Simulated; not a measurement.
# HCl on a Al(111) slab cut from the Fm-3m phase: bond length against height over the surface

A grid of calculations on HCl on a Al(111) slab cut from the Fm-3m phase (12 atoms of substrate and one adsorbate in a 2 × 2 cell), to see where the energy is lowest and how it rises around there.

Program: an electronic-structure code. Level of theory: DFT PBE, scalar-relativistic, plane waves, PAW. These are calculated values, not measurements.

16 further runs of the same task are left out: 16 set aside as unsound or not needed. Runs told in other sessions of the task aren't counted.

### 1 The starting structure

Symmetry: Fm-3m, No. 225, cubic system. Conventional cell: a = 4.040 Å, b = 4.040 Å, c = 4.040 Å, α = 90.00°, β = 90.00°, γ = 90.00°. Al (site symmetry m-3m) has 12 Al at 2.86 Å in its first shell of neighbours.

Structure file:

```cif
data_structure
_symmetry_space_group_name_H-M 'Fm-3m'
_symmetry_Int_Tables_number 225
_cell_length_a 4.0401
_cell_length_b 4.0401
_cell_length_c 4.0401
_cell_angle_alpha 90.000
_cell_angle_beta 90.000
_cell_angle_gamma 90.000
_cell_volume 65.94
loop_
_atom_site_label
_atom_site_type_symbol
_atom_site_symmetry_multiplicity
_atom_site_Wyckoff_symbol
_atom_site_fract_x
_atom_site_fract_y
_atom_site_fract_z
_atom_site_occupancy
Al1 Al 4 a 0.00000 0.00000 0.00000 1
```

It is the result of an earlier relaxation at this level (volume 16.49 Å³/atom; gap on the mesh: none (metal)).

### 2 Setting up the map

Atoms count from 1 in the order of the input.

HCl lies flat over one site of a rigid substrate while its bond length and height are varied.

The axes are (1) distance Cl13-H14: 8 values from 1.190 to 3.190 Å; (2) height of the HCl axis above the plane of Al9: 8 values from 0.80 to 3.60 Å.

Nothing else is relaxed. Points are written as (first, second).

Below, 8 of the grid's runs; all are launched alike.

### 3 Point (1.459 Å, 1.44 Å)

A dipole layer in the vacuum cancels the field that periodic copies would set up if the slab's two faces differ.

The input, input.yaml:

```yaml
crystal:
  lattice:
    - [5.7135165839, 0.0, 0.0]
    - [-2.8567582919, 4.9480505066, 0.0]
    - [0.0, 0.0, 22.6013781961]
  atoms:
    - { symbol: Al, position: [0.3333333333, 0.1666666667, 0.1769803578] }
    - { symbol: Al, position: [0.3333333333, 0.6666666667, 0.1769803578] }
    - { symbol: Al, position: [0.8333333333, 0.1666666667, 0.1769803578] }
    - { symbol: Al, position: [0.8333333333, 0.6666666667, 0.1769803578] }
    - { symbol: Al, position: [0.1666666667, 0.3333333333, 0.2787759138] }
    - { symbol: Al, position: [0.1666666667, 0.8333333333, 0.2787759138] }
    - { symbol: Al, position: [0.6666666667, 0.3333333333, 0.2787759138] }
    - { symbol: Al, position: [0.6666666667, 0.8333333333, 0.2787759138] }
    - { symbol: Al, position: [0.0, 0.0, 0.3805687477] }
    - { symbol: Al, position: [0.0, 0.5, 0.3805687477] }
    - { symbol: Al, position: [0.5, 0.0, 0.3805687477] }
    - { symbol: Al, position: [0.5, 0.5, 0.3805687477] }
    - { symbol: Cl, position: [0.3723203146, 0.25, 0.4442816765] }
    - { symbol: H, position: [0.6276796854, 0.25, 0.4442816765] }
basis:
  ecutwfc: 420
kpoints:
  mp_grid: { grid: [6, 6, 1] }
hamiltonian:
  xc: pbe
  pseudopotentials: { kind: paw, paw: { folder: soft_1 } }
scf:
  occupations: { method: gaussian, width: 0.1 }
output:
  forces: true
  eigenvalues: true
  write_density: true
  write_potential: true
  elf: true
  volumetric_format: npy
efield:
  axis: 3
  dipole_correction: true
  ramp_width: 0.04
```

Launch:

```sh
$ dft run input.yaml --threads 1 --pin off --max-ram 3072MiB --backend cpu --events-out ev --progress --plain --runs-dir out
```

What it wrote:

```text
Warning: RAYON_NUM_THREADS=1 ignored (pool sized by the plan → 1); use --threads N
Engine: dft, x86_64-unknown-linux-gnu
Pseudopotentials: kind: paw
Pseudopotential: Al, paw, valence charge 3, recommended cutoff 420 eV (normal), <dir>
Pseudopotential: Cl, paw, valence charge 7, recommended cutoff 420 eV (normal), <dir>
Pseudopotential: H, paw, valence charge 1, recommended cutoff 420 eV (normal), <dir>
Functional definition: PBE
  parameter kappa = 0.804
  parameter beta = 0.06672455060314922
  exchange = pbe_x(kappa = kappa, mu = beta*pi^2/3)
  correlation = pbe_c(beta = beta)
Crystal: 14 atoms, lattice volume = 638.958 Å³
Basis set: ecut = 420 eV, 12591 PW (Γ), exchange–correlation on 80×80×320 points (8 copies of the dense FFT grid, shifted against one another)
Bands: 36, of which v1, the nominal top of the filled ones, is band 22 counted from 1 (21 counted from 0)
Symmetry: 1 space group operations
Space group: P1 (ITA 1), of the structure as read, at distance tolerance 8.6e-5 Å
k-points: 20 of 36 (time reversal used)
Non-local potential: Al, projectors of the file, l = 0: 2, l = 1: 2, l = 2: 1
Non-local potential: Cl, projectors of the file, l = 0: 2, l = 1: 2, l = 2: 1
Non-local potential: H, projectors of the file, l = 0: 2, l = 1: 1
PAW form: soft (Blöchl's): semilocal exchange-correlation on the pseudo side does not see the compensation charge
PAW one-centre angular grid: Al, 110 points (default); XC on 64 Gauss nodes
PAW one-centre angular grid: Cl, 110 points (default); XC on 64 Gauss nodes
PAW one-centre angular grid: H, 110 points (default); XC on 64 Gauss nodes
Initial density: superposition of atomic densities (neutral atoms: chi_scale 0, normalization atom)
Initial wavefunctions: pseudopotential atomic-orbital guess
Functional: x = pbe(κ = 0.804, μ = 0.2195149727645171), c = pbe(β = 0.06672455060314922)
SCF iter   1: F=—  HF=-7542.861316 eV  |F-HF|=—  |Δ(HF+E_count)|=         —  Δρ=2.08e-2  dr2=2.03e1  ethr=3.10e-3  p=0.000 e·Å  D=4.99e-7 V/Å  ΔV_dip=-0.00 eV  dr2_dipole=9.53e-1  V_vac-E_F(+/−)=6.34/6.34 eV  ⟨swp⟩=9.2  Hψ=4913  notcnv=0  defer=5
efield: sawtooth ramp at fractional position 0.7906 (placed from the atoms, in the widest stretch of the axis that holds none; the zero of the levels goes with the place), width 0.0400; the density the first Hamiltonian is built on has a dipole p = 0.000 e·Å; the dipole correction subtracts the counter field D = 4.99e-7 V/Å, which shifts the + side's vacuum level by -0.00 eV against the − side's; the planar-averaged density in the ramp window peaks in size at 7.1e-7 e/Å³
preconditioner: auto → LDOS  [metal: Δε(μ)=0.023 eV  Ē_g=7.051 eV  σ=0.100 eV  W_gap=0.13  n_scr=66 (ndim 8)  ℏωp=9.5 eV  f_vac=0.535  D(μ)=5.63/eV (n_scr^D=8)  β→1.0]
SCF iter   2: F=—  HF=-7540.428562 eV  |F-HF|=—  |Δ(HF+E_count)|=    2.43e0  Δρ=1.55e-2  dr2=5.35e0  ethr=3.10e-3  p=0.211 e·Å  D=5.98e-2 V/Å  ΔV_dip=-1.35 eV  dr2_dipole=1.30e-1  V_vac-E_F(+/−)=2.16/3.52 eV  ⟨swp⟩=6.5  Hψ=2350  notcnv=0  defer=133
SCF iter   3: F=—  HF=-7539.724041 eV  |F-HF|=—  |Δ(HF+E_count)|=   7.05e-1  Δρ=4.33e-3  dr2=2.82e-1  ethr=3.10e-3  p=0.104 e·Å  D=2.95e-2 V/Å  ΔV_dip=-0.67 eV  dr2_dipole=2.95e-3  V_vac-E_F(+/−)=3.63/4.30 eV  ⟨swp⟩=4.7  Hψ=2123  notcnv=0  defer=133
SCF iter   4: F=—  HF=-7539.657741 eV  |F-HF|=—  |Δ(HF+E_count)|=   6.63e-2  Δρ=1.29e-3  dr2=1.68e-2  ethr=6.41e-4  p=0.133 e·Å  D=3.76e-2 V/Å  ΔV_dip=-0.85 eV  dr2_dipole=9.37e-4  V_vac-E_F(+/−)=3.26/4.11 eV  ⟨swp⟩=2.7  Hψ=1218  notcnv=0  defer=131
SCF iter   5: F=—  HF=-7539.656477 eV  |F-HF|=—  |Δ(HF+E_count)|=   1.26e-3  Δρ=6.48e-4  dr2=4.75e-3  ethr=3.83e-5  p=0.133 e·Å  D=3.76e-2 V/Å  ΔV_dip=-0.85 eV  dr2_dipole=7.52e-4  V_vac-E_F(+/−)=3.17/4.02 eV  ⟨swp⟩=2.1  Hψ=1053  notcnv=0  defer=131
SCF iter   6: F=—  HF=-7539.656488 eV  |F-HF|=—  |Δ(HF+E_count)|=   1.09e-5  Δρ=3.42e-4  dr2=1.49e-3  ethr=1.08e-5  p=0.131 e·Å  D=3.71e-2 V/Å  ΔV_dip=-0.84 eV  dr2_dipole=1.94e-4  V_vac-E_F(+/−)=3.16/3.99 eV  ⟨swp⟩=2.3  Hψ=982  notcnv=0  defer=130
SCF iter   7: F=—  HF=-7539.656371 eV  |F-HF|=—  |Δ(HF+E_count)|=   1.18e-4  Δρ=1.51e-4  dr2=2.08e-4  ethr=3.39e-6  p=0.130 e·Å  D=3.69e-2 V/Å  ΔV_dip=-0.83 eV  dr2_dipole=2.00e-5  V_vac-E_F(+/−)=3.15/3.98 eV  ⟨swp⟩=2.5  Hψ=1022  notcnv=0  defer=130
SCF iter   8: F=—  HF=-7539.656354 eV  |F-HF|=—  |Δ(HF+E_count)|=   1.68e-5  Δρ=4.78e-5  dr2=2.77e-5  ethr=4.73e-7  p=0.130 e·Å  D=3.67e-2 V/Å  ΔV_dip=-0.83 eV  dr2_dipole=3.09e-7  V_vac-E_F(+/−)=3.15/3.98 eV  ⟨swp⟩=2.1  Hψ=1008  notcnv=0  defer=130
SCF iter   9: F=—  HF=-7539.656291 eV  |F-HF|=—  |Δ(HF+E_count)|=   6.32e-5  Δρ=1.50e-5  dr2=3.57e-6  ethr=6.30e-8  p=0.130 e·Å  D=3.67e-2 V/Å  ΔV_dip=-0.83 eV  dr2_dipole=1.76e-7  V_vac-E_F(+/−)=3.15/3.98 eV  ⟨swp⟩=2.0  Hψ=1151  notcnv=0  defer=130
SCF iter  10: F=—  HF=-7539.656291 eV  |F-HF|=—  |Δ(HF+E_count)|=   1.22e-7  Δρ=4.30e-6  dr2=1.85e-7  ethr=8.12e-9  p=0.130 e·Å  D=3.67e-2 V/Å  ΔV_dip=-0.83 eV  dr2_dipole=9.84e-11  V_vac-E_F(+/−)=3.15/3.98 eV  ⟨swp⟩=2.0  Hψ=1018  notcnv=0  defer=130
SCF iter  11: F=-7539.656291 eV  HF=-7539.656291 eV  |F-HF|=1.77e-8  |Δ(HF+E_count)|=   3.25e-7  Δρ=1.23e-6  dr2=2.34e-8  ethr=2.27e-10  p=0.130 e·Å  D=3.67e-2 V/Å  ΔV_dip=-0.83 eV  dr2_dipole=3.39e-13  V_vac-E_F(+/−)=3.15/3.98 eV  ⟨swp⟩=38.9  Hψ=9659  notcnv=0
SCF 1 converged in 11 iterations: F = -7539.656291 eV  dr2 = 2.34e-8
WARN: The input density's exchange-correlation potential varies sharply where the density is thin. Do not read a vacuum level from v_tot or v_xc, or from such a field of the output density. On a cell that repeats whose density bears no net charge and no dipole along the vacuum's axis use v_es (v_loc + v_h of the components); under efield.dipole_correction with no amplitude use v_es + v_field, which holds any external_charges[].barrier, or the levels of the report's work_function block, which leave it out; under a non-zero efield.amplitude the vacuum is tilted and has no level; on a cell that repeats and bears such a dipole with no correction it is tilted too, and efield.dipole_correction with no amplitude gives each side of its ramp a level where efield: is served; in a cell that repeats whose density bears a net charge (total_charge, or a fill off its count) it is curved and has none; of a slab under crystal.periodic whose density bears no net charge use v_es, which has a level on each side, short of where the two are joined; of another it falls or rises all the way out and has none; of a slab beside external_charges read slab_vacuum_level instead, which it has where they leave it neutral. The grid or the basis barely resolves most such structure, and the values can differ between equally converged runs; as a rule a tighter scf.convergence.dr2_threshold does not remove it. Where the density itself ripples (under the LDA too) a higher basis.ecutwfc lessens it. The files hold the spikes' plane waves up to the density's cutoff. Files: v_tot and the like, and their columns of v_z.tsv (output.write_potential); v_xc and the like, and their columns of v_comp_z.tsv (output.write_potential_components); where files of the output density stand in their place, no point of their own thin density is over the threshold below, and this is of outcome.potential() and, of a run that writes arrays (npy), the arrays of these names. Measured: with its Gaussian average of σ = 0.25 Å subtracted twice, the exchange-correlation potential is over 0.1 eV at 1 of the grid points where the equally averaged density (valence and model cores) is under 1e-3 e/Å³, and 0.105 eV at the most among them, at an averaged density of 4.1e-8 e/Å³. See output.write_potential in the manual, Limitations
SCF converged after 11 iterations
Free energy (F): -7539.656291 eV
Harris-Foulkes:  -7539.656291 eV  (|F-HF|=1.77e-8)
Internal energy: -7539.622066 eV  (E = F + TS)
E sigma→0 (E₀):  -7539.639179 eV
Entropy (-TS):   -0.034225 eV (-2.445 meV/atom)
Fermi energy:    0.452432 eV
Dipole field:    D = 0.036708 V/Å  (p = 0.129621 e·Å, saw-weighted, corrected)
Work function:   Φ+ = 3.1482 eV   Φ− = 3.9779 eV
Levels:          The Fermi level and band energies are counted from a zero that moves with the ramp; work functions are not
--- Per-component energies (eV) ---
  E_band       = -220.923066
  E_kinetic    = 439.409718
  E_local      = -10092.924200  (includes V_loc(G=0)·N_el)
  E_nonlocal   = 154.673651
  E_hartree    = 4899.380314
  E_xc         = -566.355465
  E_vxc        = -474.818345  (∫ρ·V_xc dr)
  E_paw        = -6293.106604  (= ΣΔE_a)
  E_vpaw       = -46.101248  (= ΣTr[D̂ρ^β])
  E_aug_tail   = -0.000808  (compensation charges beyond the density's cutoff)
  E_efield     = 0.002379  (sawtooth field / dipole correction)
  E_vefield    = 0.069149  (∫n·V_field dr)
  E_ewald      = 3919.298948
  E_smearing   = -0.034225  (= −TS)
  E_closure    = -0.000000  (closes the sum)
  Σ components = -7539.656291   (vs F -7539.656291, Δ=0.00e0)
--- Forces (eV/Å), atoms counted from 1 ---
  atom   1  Al    -0.02465117    -0.04306571     0.03889697
  atom   2  Al     0.02475945    -0.04841501    -0.13417390
  atom   3  Al     0.02515230     0.00042458    -0.06844339
  atom   4  Al    -0.02287170    -0.03051742    -0.12619364
  atom   5  Al    -0.02440292     0.05231004     0.26352496
  atom   6  Al    -0.02531172    -0.00553279     0.08894361
  atom   7  Al    -0.00815509     0.01849727     0.35742900
  atom   8  Al    -0.03242526     0.06305201    -0.15268182
  atom   9  Al    -1.31942176    -1.29035418    -1.06152782
  atom  10  Al    -0.12490983     0.15364426     0.12783025
  atom  11  Al     1.56801061    -1.30113227    -1.14027018
  atom  12  Al    -0.27168651     5.67505026    -5.93522517
  atom  13  Cl    -3.94312318    -3.38203794     7.84933470
  atom  14  H      4.17904683     0.13808382    -0.10744241
  max |Σ_I F_I| component: 1.00e-5 eV/Å
--- Band table (eV; the first three rows and the last of 20) ---
  k-point 0: bands = ["-19.8849", "-10.2410", "-9.9077", "-8.8764", "-8.2875", "-7.4317", "-5.5135", "-4.3736", "-4.3163", "-4.2787", "-4.1939", "-4.1791", "-4.0716", "-3.0927", "-2.8678", "-2.7726", "-2.7199", "-2.4213", "-2.2070", "-1.5441", "-0.4815", "-0.2076", "0.1148", "0.5740", "0.6623", "0.7307", "1.2355", "1.9579", "2.5352", "2.9122", "3.0688", "3.4949", "3.5928", "3.8084", "4.1684", "4.3139"]
  k-point 1: bands = ["-19.8831", "-10.0956", "-9.9169", "-8.7956", "-8.3744", "-7.3403", "-5.9527", "-5.3818", "-5.0241", "-4.9317", "-4.2157", "-3.3475", "-3.2547", "-3.1635", "-3.1035", "-2.5549", "-2.3728", "-1.6710", "-1.6236", "-1.1077", "-0.3972", "-0.3293", "0.0411", "0.4723", "1.1108", "1.2280", "1.5196", "2.1158", "2.4591", "2.9813", "3.2403", "3.4647", "3.8010", "3.9688", "4.1237", "4.1937"]
  k-point 2: bands = ["-19.8796", "-9.9527", "-9.6580", "-8.6613", "-8.5167", "-7.3212", "-7.0018", "-5.6960", "-5.4868", "-5.3265", "-4.7417", "-3.7438", "-3.6688", "-2.7483", "-2.1780", "-1.8371", "-1.8161", "-1.0354", "-0.8006", "-0.2265", "-0.0295", "0.3208", "0.4931", "1.1724", "1.5786", "1.6613", "1.7596", "2.0679", "2.4010", "2.6315", "2.8068", "3.1874", "3.2950", "3.5143", "3.9650", "4.1583"]
  k-point 19: bands = ["-19.8763", "-10.2279", "-9.0613", "-8.6417", "-8.3216", "-8.0533", "-6.6421", "-6.3683", "-5.6209", "-5.5728", "-4.2321", "-3.9358", "-3.8021", "-3.2186", "-1.5947", "-1.4096", "-1.1724", "-0.8339", "-0.1951", "-0.0654", "0.1002", "0.3996", "0.6402", "1.0795", "1.3576", "1.5926", "1.8934", "1.9945", "2.3984", "2.5242", "2.9881", "3.1076", "3.2012", "3.7824", "4.0637", "4.1979"]
```

Run time: 20 s. Hardware: 1 thread of AMD EPYC 9R45 (Zen 5), shared host; peak memory 0.82 GiB.

This gives work function 3.15 eV (top face), 3.98 eV (bottom face); dipole along +c 0.130 e·Å per cell.

Plane-averaged electrostatic potential energy of an electron across the slab, counted from the Fermi level:

z (Å), V (eV) and a bar:
```
     0.00       3.98 ##############################
     0.28       3.97 ##############################
     0.57       3.97 ##############################
     0.85       3.96 ##############################
     1.41       3.90 ##############################
     1.70       3.82 ##############################
     1.98       3.65 #############################
     2.26       3.31 ############################
     2.54       2.63 ##########################
     2.83       1.29 #######################
     3.11      -1.34 ###############
     3.67      -6.10 ##
     3.96      -5.44 ####
     4.24      -5.97 ##
     4.52      -5.74 ###
     4.80      -2.98 ###########
     5.09      -0.76 #################
     5.37      -1.54 ###############
     5.93      -6.20 ##
     6.22      -5.65 ###
     6.50      -5.97 ##
     6.78      -5.98 ##
     7.06      -3.46 #########
     7.35      -0.85 #################
     7.63      -1.24 ################
     8.19      -6.30 ##
     8.48      -5.97 ##
     8.76      -6.25 ##
     9.04      -6.86 
     9.32      -5.51 ####
     9.61      -3.56 #########
     9.89      -3.04 ###########
    10.45      -0.59 #################
    10.74       1.25 ######################
    11.02       2.46 ##########################
    11.30       2.87 ###########################
    11.58       3.03 ###########################
    11.87       3.10 ############################
    12.15       3.13 ############################
    12.71       3.14 ############################
    13.00       3.15 ############################
    13.28       3.15 ############################
    13.56       3.15 ############################
    13.84       3.15 ############################
    14.13       3.15 ############################
    14.41       3.15 ############################
    14.97       3.15 ############################
    15.26       3.15 ############################
    15.54       3.15 ############################
    15.82       3.15 ############################
```

Density in a lattice plane of the grid's cell (edges 5.71 and 22.60 Å, at 0.250 of the third edge), which holds Cl and H.

Ten even steps from ' ' (0.00 e/Å³) to '@' (1.40 e/Å³):
```
            
            
            
            
            
            
            
            
            
    ..      
  ..%%@@**  
....==::....
............
............
............
............
............
            
            
            
```
Columns run along the first of these edges and rows up along the second, over one cell in 6 and 20 even steps from the bottom left corner. Atoms in the plane (fractional): Cl at (0.37, 0.44), H at (0.63, 0.44).

ELF in the same plane.

Values, 12 rows by 6 columns:
```
0.00 0.00 0.00 0.00 0.00 0.00
0.00 0.00 0.00 0.00 0.00 0.00
0.00 0.00 0.00 0.00 0.00 0.00
0.00 0.00 0.00 0.00 0.00 0.00
0.00 0.00 0.00 0.00 0.00 0.00
0.01 0.22 0.78 0.38 0.12 0.11
0.46 0.40 0.79 0.58 0.71 0.58
0.44 0.63 0.41 0.56 0.61 0.30
0.67 0.48 0.62 0.67 0.48 0.62
0.65 0.67 0.20 0.64 0.67 0.19
0.13 0.06 0.12 0.08 0.06 0.19
0.00 0.00 0.00 0.00 0.00 0.00
```
Columns run along the first of these edges and rows up along the second, over one cell in 6 and 12 even steps from the bottom left corner. Atoms in the plane (fractional): Cl at (0.37, 0.44), H at (0.63, 0.44).

Both are smooth fields of the valence electrons: close to the nuclei they are not physical.

Maxima of ELF outside the ion cores: 0.99 at H; 0.91 beside Cl, off the lines to its neighbours, 0.9 Å from Cl; 0.91 on the Cl–Al line, 0.8 Å from Cl.

### 4 Grid point (1.459 Å, 3.00 Å)

input.yaml, as its differences from that of step 3:

```diff
@@ -18,4 +18,4 @@
     - { symbol: Al, position: [0.5, 0.5, 0.3805687477] }
-    - { symbol: Cl, position: [0.3723203146, 0.25, 0.4442816765] }
-    - { symbol: H, position: [0.6276796854, 0.25, 0.4442816765] }
+    - { symbol: Cl, position: [0.3723203146, 0.25, 0.513304016] }
+    - { symbol: H, position: [0.6276796854, 0.25, 0.513304016] }
 basis:
@@ -32,6 +32,2 @@
   eigenvalues: true
-  write_density: true
-  write_potential: true
-  elf: true
-  volumetric_format: npy
 efield:
```

Launch:

```sh
$ dft run input.yaml --threads 1 --pin off --max-ram 3072MiB --backend cpu --events-out ev --progress --plain --runs-dir out
```

What it wrote, shortened:

```text
[...]
SCF converged after 9 iterations
Free energy (F): -7543.031345 eV
[...]
E sigma→0 (E₀):  -7543.013333 eV
Entropy (-TS):   -0.036023 eV (-2.573 meV/atom)
Fermi energy:    0.230035 eV
Dipole field:    D = 0.009081 V/Å  (p = 0.032068 e·Å, saw-weighted, corrected)
Work function:   Φ+ = 3.7539 eV   Φ− = 3.9592 eV
Levels:          The Fermi level and band energies are counted from a zero that moves with the ramp; work functions are not
[...]
--- Forces (eV/Å), atoms counted from 1 ---
  atom   1  Al    -0.00478831    -0.00922796    -0.01128179
  atom   2  Al    -0.00922413     0.00401043    -0.02216790
  atom   3  Al     0.00300536    -0.01005529    -0.01697144
  atom   4  Al     0.01027298     0.00805473    -0.02291811
  atom   5  Al     0.02490219     0.00093171    -0.01514718
  atom   6  Al    -0.00195638     0.01042387    -0.03072085
  atom   7  Al    -0.02414337     0.00258529    -0.00867945
  atom   8  Al     0.00219779    -0.01281769     0.01571232
[...]
--- Band table (eV; the first three rows and the last of 20) ---
[...]
```

Run time: 14 s. Hardware: 1 thread of AMD EPYC 9R45 (Zen 5), shared host; peak memory 0.81 GiB.

Read from this run: work function 3.75 eV (top face), 3.96 eV (bottom face); dipole along +c 0.032 e·Å per cell.

### 5 Grid point (2.775 Å, 2.08 Å)

input.yaml, as its differences from that of step 4:

```diff
@@ -18,4 +18,4 @@
     - { symbol: Al, position: [0.5, 0.5, 0.3805687477] }
-    - { symbol: Cl, position: [0.3723203146, 0.25, 0.513304016] }
-    - { symbol: H, position: [0.6276796854, 0.25, 0.513304016] }
+    - { symbol: Cl, position: [0.2571548136, 0.25, 0.4725985337] }
+    - { symbol: H, position: [0.7428451864, 0.25, 0.4725985337] }
 basis:
```

Launch:

```sh
$ dft run input.yaml --threads 1 --pin off --max-ram 3072MiB --backend cpu --events-out ev --progress --plain --runs-dir out
```

What it wrote, shortened:

```text
[...]
SCF converged after 9 iterations
Free energy (F): -7542.657869 eV
[...]
E sigma→0 (E₀):  -7542.647346 eV
Entropy (-TS):   -0.021045 eV (-1.503 meV/atom)
Fermi energy:    -0.410462 eV
Dipole field:    D = -0.056583 V/Å  (p = -0.199799 e·Å, saw-weighted, corrected)
Work function:   Φ+ = 5.3556 eV   Φ− = 4.0768 eV
Levels:          The Fermi level and band energies are counted from a zero that moves with the ramp; work functions are not
[...]
--- Forces (eV/Å), atoms counted from 1 ---
  atom   1  Al    -0.00065460    -0.07364077    -0.04471928
  atom   2  Al     0.01137482     0.07475317    -0.18038348
  atom   3  Al     0.01276942    -0.09128990    -0.04514754
  atom   4  Al    -0.00272296     0.06701150    -0.18754326
  atom   5  Al    -0.01588298     0.08597174     0.25451038
  atom   6  Al    -0.05624043    -0.06282687    -0.11777754
  atom   7  Al     0.04272646     0.07928563     0.23257489
  atom   8  Al    -0.09304110    -0.02597619    -0.15434054
[...]
--- Band table (eV; the first three rows and the last of 20) ---
[...]
```

Wall time 13 s (1 thread of AMD EPYC 9R45 (Zen 5), shared host); peak memory 0.81 GiB.

This gives work function 5.36 eV (top face), 4.08 eV (bottom face); dipole along +c -0.200 e·Å per cell.

[end of part 1 of 2]
